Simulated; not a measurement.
# H6NSbSi: a spread of methods and bases

How do the results and run time of H6NSbSi respond when the settings are drawn wide?

The runs use an electronic-structure code, Gaussian basis; the settings change from run to run.

## (1) The relaxed structure

The structure was relaxed beforehand with PBE0-D4 in a triple-zeta def2 set. Sb takes a core potential in def2 sets; no spin-orbit term is included.

SMILES `N[SiH2][SbH2]`, 9 atoms, charge 0, spin multiplicity 1.

Atoms are counted from 1 here; the program's logs count them from 0.

Bond lengths: N1–Si2 1.722 Å, N1–H4 1.007 Å, N1–H5 1.008 Å, Si2–Sb3 2.576 Å, Si2–H6 1.487 Å, Si2–H7 1.494 Å, Sb3–H8 1.712 Å, Sb3–H9 1.710 Å. Angles: Si2–N1–H4 119.9°, Si2–N1–H5 119.6°, H4–N1–H5 111.0°, N1–Si2–Sb3 106.8°, N1–Si2–H6 106.8°, N1–Si2–H7 115.7°, Sb3–Si2–H6 110.0°, Sb3–Si2–H7 110.2°, H6–Si2–H7 107.3°, Si2–Sb3–H8 89.4°, Si2–Sb3–H9 91.9°, H8–Sb3–H9 91.0°.

## (2) revPBE/def2-TZVP

Set apart from the defaults: charge +1, multiplicity 2, atoms shaken by 0.15 Å.

in.yaml

```yaml
crystal:
  periodic: [false, false, false]
  atoms:
    - {symbol: N, position_ang: [-0.553381, 0.352372, -1.216662]}
    - {symbol: Si, position_ang: [0.228984, 0.596328, -0.127989]}
    - {symbol: Sb, position_ang: [-0.277199, -1.113787, 1.462365]}
    - {symbol: H, position_ang: [-0.692663, -0.082309, -1.787529]}
    - {symbol: H, position_ang: [-0.984445, 1.630390, -1.742913]}
    - {symbol: H, position_ang: [-0.105001, 1.894396, 0.860984]}
    - {symbol: H, position_ang: [1.537787, 0.649638, 0.078645]}
    - {symbol: H, position_ang: [0.053286, -2.308900, 0.252007]}
    - {symbol: H, position_ang: [1.047417, -1.524221, 2.286777]}
basis:
  gaussian: {orbitals: def2-TZVP}
total_charge: 1
magnetization: {spin_polarized: true, initial_magnetization: 1}
hamiltonian: {xc: {name: revPBE}}
output: {forces: true}
```

The run is started by

```sh
> dft run in.yaml --threads 2 --pin off --events-out ev --progress --plain --max-ram 4352MiB
```

The program printed (excerpt; [...] marks lines left out):

```text
Functional definition: revPBE
  name "revPBE"
  cite "Zhang & Yang, Phys. Rev. Lett. 80, 890 (1998) doi:10.1103/PhysRevLett.80.890"
  cite "Perdew, Burke & Ernzerhof, Phys. Rev. Lett. 77, 3865 (1996) doi:10.1103/PhysRevLett.77.3865"
[...]
1054 factors; their error is unknown
[...]
mean field -15985.96381018 eV, -587.4733343487 hartree, gradient 3.7e-5 eV, S^2 0.753266; 2 other end points of the search recorded, 0 dependent functions left out
[...]
reference -15985.96386943 eV, -587.4733365260 hartree; 25, 24 occupied and 129, 130 virtual orbitals, 1054 factors
Total energy: -15985.96386943 eV, -587.4733365260 hartree
Atom 0 at    -0.553381     0.352372    -1.216662 Å, force    -7.731832    20.533731     4.887270 eV/Å
Atom 1 at     0.228984     0.596328    -0.127989 Å, force     8.939968     8.475510    18.922721 eV/Å
Atom 2 at    -0.277199    -1.113787     1.462365 Å, force    -1.285889    -2.128651     0.735802 eV/Å
Atom 3 at    -0.692663    -0.082309    -1.787529 Å, force    -6.704755   -20.198774   -26.206950 eV/Å
Atom 4 at    -0.984445     1.630390    -1.742913 Å, force     1.175929    -4.243776     1.620341 eV/Å
Atom 5 at    -0.105001     1.894396     0.860984 Å, force     0.039007    -1.298446    -1.451634 eV/Å
Atom 6 at     1.537787     0.649638     0.078645 Å, force     4.553504    -0.557069     0.207983 eV/Å
Atom 7 at     0.053286    -2.308900     0.252007 Å, force    -0.268818    -0.200350     0.225519 eV/Å
Atom 8 at     1.047417    -1.524221     2.286777 Å, force     1.282886    -0.382175     1.058947 eV/Å
Dipole moment:    -0.118047     0.395453    -0.736854 e Å
```

Wall time 5.5 s (2 threads of Arm Neoverse V1, shared host).

Largest force 33.760 eV/Å, ⟨S²⟩ 0.753.

## (3) wB97X/def2-TZVPP

Set apart from the defaults: atoms shaken by 0.08 Å, a grid of angular degree 11.

in.yaml

```yaml
crystal:
  periodic: [false, false, false]
  atoms:
    - {symbol: N, position_ang: [-0.797509, 0.609144, -1.157943]}
    - {symbol: Si, position_ang: [0.287340, 0.558970, 0.119619]}
    - {symbol: Sb, position_ang: [-0.448231, -1.378180, 1.552571]}
    - {symbol: H, position_ang: [-0.548158, -0.222822, -1.877079]}
    - {symbol: H, position_ang: [-0.960954, 1.638802, -1.730433]}
    - {symbol: H, position_ang: [-0.086202, 1.721064, 0.761125]}
    - {symbol: H, position_ang: [1.650961, 0.831474, -0.088405]}
    - {symbol: H, position_ang: [-0.143898, -2.481150, 0.217471]}
    - {symbol: H, position_ang: [1.050346, -1.461876, 2.266707]}
basis:
  gaussian: {orbitals: def2-TZVPP, final_grid: {core_spheres: 5, valence_spheres: 4, degree: 11}}
hamiltonian: {xc: {name: wB97X}}
output: {forces: true}
```

Launched as before.

The program printed (excerpt; [...] marks lines left out):

```text
Functional definition: wB97X
  name "wB97X"
  cite "Chai & Head-Gordon, J. Chem. Phys. 128, 084106 (2008) doi:10.1063/1.2834918"
  cite "Becke, J. Chem. Phys. 107, 8554 (1997) doi:10.1063/1.475007"
[...]
  # The coefficients of nought are those of the uniform gas.
[...]
      + exact_x_lr(omega)
[...]
      + integral(e_c_pw_opposite_spin*poly(b97_u_opposite, 1, cos1, cos2, cos3, cos4))
1236 factors; their error is unknown
289 factors; integrals over basis functions are off by at most 9.6e-6 eV
[...]
mean field -16003.71109172 eV, -588.1255349157 hartree, gradient 6.0e-5 eV, S^2 0.000000; 0 other end points of the search recorded, 0 dependent functions left out
[...]
reference -16003.71105656 eV, -588.1255336235 hartree; 25, 25 occupied and 182, 182 virtual orbitals, 1236 factors
Total energy: -16003.71105656 eV, -588.1255336235 hartree
Atom 0 at    -0.797509     0.609144    -1.157943 Å, force    -0.574834     0.632577    -5.995335 eV/Å
Atom 1 at     0.287340     0.558970     0.119619 Å, force    -0.493899    -0.444223     0.701717 eV/Å
Atom 2 at    -0.448231    -1.378180     1.552571 Å, force    -0.589106    -0.489157    -0.697465 eV/Å
Atom 3 at    -0.548158    -0.222822    -1.877079 Å, force    -1.182463     2.958373     1.811028 eV/Å
Atom 4 at    -0.960954     1.638802    -1.730433 Å, force     0.829163    -4.356695     2.148075 eV/Å
Atom 5 at    -0.086202     1.721064     0.761125 Å, force    -0.594859     2.012909     1.644533 eV/Å
Atom 6 at     1.650961     0.831474    -0.088405 Å, force     1.834516    -0.296670    -0.480319 eV/Å
Atom 7 at    -0.143898    -2.481150     0.217471 Å, force     0.080274     0.310546     0.644250 eV/Å
Atom 8 at     1.050346    -1.461876     2.266707 Å, force     0.691209    -0.327660     0.223516 eV/Å
Dipole moment:     0.071628     0.067992    -0.283288 e Å
```

Wall time 5.5 s (2 threads of Arm Neoverse V1, shared host); peak memory 0.55 GiB.

Largest force 6.056 eV/Å, dipole 1.44 D.

## (4) B2GP-PLYP/def2-TZVPP

This run has multiplicity 3, relativity set to scalar.

in.yaml

```yaml
crystal:
  periodic: [false, false, false]
  atoms:
    - {symbol: N, position_ang: [-0.727025, 0.662282, -1.287817]}
    - {symbol: Si, position_ang: [0.217518, 0.661564, 0.152379]}
    - {symbol: Sb, position_ang: [-0.491204, -1.410903, 1.508971]}
    - {symbol: H, position_ang: [-0.679219, -0.120080, -1.920446]}
    - {symbol: H, position_ang: [-0.868911, 1.524165, -1.790167]}
    - {symbol: H, position_ang: [-0.132936, 1.900911, 0.896305]}
    - {symbol: H, position_ang: [1.697944, 0.666299, -0.045213]}
    - {symbol: H, position_ang: [0.026745, -2.410574, 0.218905]}
    - {symbol: H, position_ang: [1.045588, -1.519966, 2.250082]}
basis:
  gaussian: {orbitals: def2-TZVPP}
magnetization: {spin_polarized: true, initial_magnetization: 2}
hamiltonian: {xc: {name: B2GP-PLYP}, pseudopotentials: {relativity: scalar}}
output: {forces: true}
```

The command is unchanged.

The program printed (excerpt; [...] marks lines left out):

```text
Functional definition: B2GP-PLYP
  name "B2GP-PLYP"
  cite "Karton, Tarnopolsky, Lamère, Schatz & Martin, J. Phys. Chem. A 112, 12868 (2008) doi:10.1021/jp801805p"
  cite "Becke, Phys. Rev. A 38, 3098 (1988) doi:10.1103/PhysRevA.38.3098"
  cite "Lee, Yang & Parr, Phys. Rev. B 37, 785 (1988) doi:10.1103/PhysRevB.37.785"
[...]
1344 factors; integrals over basis functions are off by at most 1.1e-3 eV
[...]
mean field -15994.39294308 eV, -587.7830992693 hartree, gradient 1.7e-6 eV, S^2 2.009766; 6 other end points of the search recorded, 0 dependent functions left out
10 core orbitals not correlated: weight in the atoms' cores, before any rotation towards them, 1.000 or more for the frozen orbitals, at most 0.000 for the correlated occupied ones
reference -15994.39307488 eV, -587.7831041129 hartree; 16, 14 occupied and 181, 183 virtual orbitals, 1344 factors
second order -21.35529589 eV of doubles, -0.00000000 eV of singles
[...]
Total energy: -16002.08098140 eV, -588.0656294666 hartree
Relativity: scalar
Atom 0 at    -0.727025     0.662282    -1.287817 Å, force     0.270059    -0.179028     0.140660 eV/Å
Atom 1 at     0.217518     0.661564     0.152379 Å, force     0.706417     2.776599    -1.437740 eV/Å
Atom 2 at    -0.491204    -1.410903     1.508971 Å, force    -0.782493    -2.681297     1.071284 eV/Å
Atom 3 at    -0.679219    -0.120080    -1.920446 Å, force     0.016898     0.074404     0.018183 eV/Å
Atom 4 at    -0.868911     1.524165    -1.790167 Å, force    -0.164851    -0.112244     0.132517 eV/Å
Atom 5 at    -0.132936     1.900911     0.896305 Å, force    -0.034229    -0.215778    -0.048991 eV/Å
Atom 6 at     1.697944     0.666299    -0.045213 Å, force     0.246116    -0.098841    -0.124306 eV/Å
Atom 7 at     0.026745    -2.410574     0.218905 Å, force    -0.380097     0.087071    -0.005108 eV/Å
Atom 8 at     1.045588    -1.519966     2.250082 Å, force     0.122180     0.349114     0.253503 eV/Å
Dipole moment:    -0.084164     0.184979    -0.341771 e Å
```

It took 79 s on 2 threads of Arm Neoverse V1, shared host; peak memory 1 GiB.

Largest force 3.206 eV/Å, dipole 1.91 D, ⟨S²⟩ 2.010.

## (5) BHLYP/def2-mTZVPP

Set apart from the defaults: coordinates scaled by 1.12, D3(BJ) with three-body dispersion.

in.yaml

```yaml
crystal:
  periodic: [false, false, false]
  atoms:
    - {symbol: N, position_ang: [-0.814268, 0.741756, -1.442355]}
    - {symbol: Si, position_ang: [0.243620, 0.740952, 0.170665]}
    - {symbol: Sb, position_ang: [-0.550149, -1.580211, 1.690048]}
    - {symbol: H, position_ang: [-0.760725, -0.134489, -2.150900]}
    - {symbol: H, position_ang: [-0.973180, 1.707065, -2.004987]}
    - {symbol: H, position_ang: [-0.148888, 2.129021, 1.003862]}
    - {symbol: H, position_ang: [1.901697, 0.746255, -0.050639]}
    - {symbol: H, position_ang: [0.029954, -2.699842, 0.245174]}
    - {symbol: H, position_ang: [1.171059, -1.702362, 2.520092]}
basis:
  gaussian: {orbitals: def2-mTZVPP}
hamiltonian: {xc: {name: BHLYP}, dispersion: d3bjatm}
output: {forces: true}
```

The command is unchanged.

The program printed (excerpt; [...] marks lines left out):

```text
Functional definition: BHLYP
  name "BHLYP"
  cite "Becke, J. Chem. Phys. 98, 1372 (1993) doi:10.1063/1.464304"
  cite "Becke, Phys. Rev. A 38, 3098 (1988) doi:10.1103/PhysRevA.38.3098"
  cite "Lee, Yang & Parr, Phys. Rev. B 37, 785 (1988) doi:10.1103/PhysRevB.37.785"
[...]
1163 factors; integrals over basis functions are off by at most 1.2e-3 eV
[...]
mean field -15998.98324308 eV, -587.9517896827 hartree, gradient 2.9e-5 eV, S^2 0.000000; 0 other end points of the search recorded, 0 dependent functions left out
[...]
reference -15998.98342826 eV, -587.9517964883 hartree; 25, 25 occupied and 92, 92 virtual orbitals, 1163 factors
Total energy: -15999.29624852 eV, -587.9632924205 hartree
Atom 0 at    -0.814268     0.741756    -1.442355 Å, force     0.940937     0.236719    -1.324891 eV/Å
Atom 1 at     0.243620     0.740952     0.170665 Å, force    -0.443937     0.684488    -1.317929 eV/Å
Atom 2 at    -0.550149    -1.580211     1.690048 Å, force     2.831976    -0.056739    -1.552967 eV/Å
Atom 3 at    -0.760725    -0.134489    -2.150900 Å, force     0.086273     3.329516     2.588132 eV/Å
Atom 4 at    -0.973180     1.707065    -2.004987 Å, force     0.864659    -3.571674     2.010515 eV/Å
Atom 5 at    -0.148888     2.129021     1.003862 Å, force     0.517455    -1.983792    -1.287005 eV/Å
Atom 6 at     1.901697     0.746255    -0.050639 Å, force    -2.358904    -0.004599     0.249785 eV/Å
Atom 7 at     0.029954    -2.699842     0.245174 Å, force    -0.608112     1.206959     1.564225 eV/Å
Atom 8 at     1.171059    -1.702362     2.520092 Å, force    -1.830347     0.159124    -0.929863 eV/Å
Dipole moment:    -0.060372     0.062092    -0.116684 e Å
```

It took 3.1 s on 2 threads of Arm Neoverse V1, shared host.

Largest force 4.218 eV/Å, dipole 0.70 D.

## (6) wB97X/def2-SVPD

Set apart from the defaults: multiplicity 3, density fitting with def2-universal-jkfit, high accuracy.

in.yaml

```yaml
crystal:
  periodic: [false, false, false]
  atoms:
    - {symbol: N, position_ang: [-0.727025, 0.662282, -1.287817]}
    - {symbol: Si, position_ang: [0.217518, 0.661564, 0.152379]}
    - {symbol: Sb, position_ang: [-0.491204, -1.410903, 1.508971]}
    - {symbol: H, position_ang: [-0.679219, -0.120080, -1.920446]}
    - {symbol: H, position_ang: [-0.868911, 1.524165, -1.790167]}
    - {symbol: H, position_ang: [-0.132936, 1.900911, 0.896305]}
    - {symbol: H, position_ang: [1.697944, 0.666299, -0.045213]}
    - {symbol: H, position_ang: [0.026745, -2.410574, 0.218905]}
    - {symbol: H, position_ang: [1.045588, -1.519966, 2.250082]}
basis:
  gaussian: {orbitals: def2-SVPD, fitting: {mean_field: def2-universal-jkfit}}
magnetization: {spin_polarized: true, initial_magnetization: 2}
hamiltonian: {xc: {name: wB97X}}
accuracy: high
output: {forces: true}
```

The command is unchanged.

The program printed (excerpt; [...] marks lines left out):

```text
Functional definition: wB97X
  name "wB97X"
  cite "Chai & Head-Gordon, J. Chem. Phys. 128, 084106 (2008) doi:10.1063/1.2834918"
  cite "Becke, J. Chem. Phys. 107, 8554 (1997) doi:10.1063/1.475007"
[...]
  # The coefficients of nought are those of the uniform gas.
[...]
      + exact_x_lr(omega)
[...]
      + integral(e_c_pw_opposite_spin*poly(b97_u_opposite, 1, cos1, cos2, cos3, cos4))
531 factors; integrals over basis functions are off by at most 3.6e-1 eV
531 factors; integrals over basis functions are off by at most 2.7e-5 eV
[...]
mean field -15995.61566677 eV, -587.8280335361 hartree, gradient 8.1e-8 eV, S^2 2.005122; 6 other end points of the search recorded, 0 dependent functions left out
[...]
reference -15995.61566550 eV, -587.8280334893 hartree; 26, 24 occupied and 98, 100 virtual orbitals, 531 factors
Total energy: -15995.61566550 eV, -587.8280334893 hartree
Atom 0 at    -0.727025     0.662282    -1.287817 Å, force     0.134187    -0.160359    -0.000422 eV/Å
Atom 1 at     0.217518     0.661564     0.152379 Å, force     0.764892     2.621706    -1.155161 eV/Å
Atom 2 at    -0.491204    -1.410903     1.508971 Å, force    -1.026595    -2.615689     1.328651 eV/Å
Atom 3 at    -0.679219    -0.120080    -1.920446 Å, force    -0.010763    -0.199800    -0.198645 eV/Å
Atom 4 at    -0.868911     1.524165    -1.790167 Å, force    -0.260233     0.171313    -0.035024 eV/Å
Atom 5 at    -0.132936     1.900911     0.896305 Å, force    -0.086148     0.015583     0.104194 eV/Å
Atom 6 at     1.697944     0.666299    -0.045213 Å, force     0.499332    -0.110674    -0.159015 eV/Å
Atom 7 at     0.026745    -2.410574     0.218905 Å, force    -0.305246    -0.050974    -0.264795 eV/Å
Atom 8 at     1.045588    -1.519966     2.250082 Å, force     0.290572     0.328895     0.380216 eV/Å
Dipole moment:    -0.044903     0.170668    -0.331094 e Å
```

It took 64 s on 2 threads of Arm Neoverse V1, shared host; peak memory 0.94 GiB.

Largest force 3.108 eV/Å, dipole 1.80 D, ⟨S²⟩ 2.005.

[end of part 1 of 2]
